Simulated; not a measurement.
**TaB2Mo: equation of state with PBEsol**

Crystal: TaB2Mo.

```
Ta Mo B
1.0
     3.12205    0.00000    0.00000
     0.00000    1.61160    4.28445
     0.00000   -1.61160    4.28445
Ta Mo B
1 1 2
Cartesian
  0.0000 0.0000 1.2510
  1.5610 0.0000 7.3320
  0.0000 0.0000 3.7679
  1.5610 0.0000 4.7869
```

The cell comes from a database or a generator and needn't be the stable form of this composition.

```json
{
 "Program": "unnamed code",
 "Task": "equation of state",
 "Functional": "PBEsol",
 "Potentials or basis": "all-electron LAPW, scalar-relativistic",
 "Basis error allowed": "0.001 eV/atom",
 "k mesh": "9 × 9 × 9",
 "Occupations": "fermi-dirac, width 0.05 eV",
 "Spin": "no spin polarisation"
}
```

```
Equilibrium volume                        : 10.62 Å³/atom
Bulk modulus at fixed shape and positions : 315 GPa
Pressure derivative of the bulk modulus   : 4.1
```

Energy against volume, from the lowest point:
```csv
volume (Å³/atom),energy (meV/atom)
10.132,23.48
10.347,6.85
10.563,0.00
10.779,2.00
10.994,11.98
11.210,29.15
11.425,52.81
```

All runs of the series together: 10 min on 2 threads of Intel(R) Xeon(R) Platinum 8259CL CPU @ 2.50GHz (Skylake/Cascade Lake), with other jobs on the host.

Caveat: the cell was scaled at fixed shape and fractional positions, which overstates the stiffness of a crystal with free parameters, most of all of layers and chains. The run has no spin-orbit coupling, so splittings on Ta are missing.
